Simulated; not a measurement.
Program: an electronic-structure code.

Input:

```yaml
accuracy: low
crystal:
  lattice:
    - [-2.188785, 3.791087, 5.315178]
    - [4.37757, 0.0, 5.315178]
    - [4.37757, 7.582173, 0.0]
  atoms:
    - { symbol: Ba, position: [-0.02536406, -0.00425875, 0.99474502] }
    - { symbol: Al, position: [0.11397963, 0.36253459, 0.10463522] }
    - { symbol: Si, position: [0.4404376, 0.08330747, 0.10015122] }
    - { symbol: H, position: [0.93373398, 0.19856007, 0.2120734] }
    - { symbol: Ba, position: [-0.00791829, -0.01707132, 0.50925119] }
    - { symbol: Al, position: [0.06264175, 0.42620974, 0.62813686] }
    - { symbol: Si, position: [0.43235399, 0.10301898, 0.62725745] }
    - { symbol: Ba, position: [0.51331974, 0.47493236, 0.25057943] }
    - { symbol: Al, position: [0.60331599, 0.89450338, 0.37114487] }
    - { symbol: Si, position: [1.01508564, 0.56637971, 0.33604074] }
    - { symbol: H, position: [0.43021054, 0.76394778, 0.4757905] }
    - { symbol: Ba, position: [0.5264534, 0.50782449, 0.7524326] }
    - { symbol: Al, position: [0.56024605, 0.90395207, 0.87281132] }
    - { symbol: Si, position: [0.95784815, 0.60524628, 0.86127536] }
    - { symbol: H, position: [0.41729676, 0.73339967, 0.96673743] }
total_charge: -1
basis:
  ecutwfc: 420.0
kpoints:
  mp_grid: { grid: [2, 2, 1] }
hamiltonian:
  xc: pbe
scf:
  occupations: { method: fermi_dirac, width: 0.05 }
  lower_state_search: "off"
  max_iter: 3
md:
  timestep: 0.5
  n_steps: 25
  ensemble: nve
  temperature: 910.0
  initial_velocities: maxwell_boltzmann
  seed: 452429
```

Launched with:

```bash
$ dft run input.yaml --threads 1 --pin off --max-ram 3072MiB --backend cpu --events-out ev --progress --plain --runs-dir out
```

Q: What does the program answer?

A: No converged result was reached.

```
[...]
Error: did not converge after 3 iterations: dr2 = 4.88e-3 (threshold 1.50e-8), under the density mixer `msr1`, which `scf.mixing.algorithm: auto` chose by the deck's other keys (type `scf.mixing.algorithm: msr1` to keep it); raise `scf.max_iter`, which need not help a stalled SCF, or adjust the mixing (`scf.mixing`) or, under a smearing, its width (`scf.occupations.width`, in either direction: another width is another result); this run sums exchange and correlation on more points than the dense …
```

Run time: the run behind this (15 atoms in its input, 3 SCF iterations) lasted 1.2 s of wall time on one thread of AMD EPYC 9R45 (Zen 5), with a peak memory of 0.59 GiB. The host was shared, and the program was a development build.
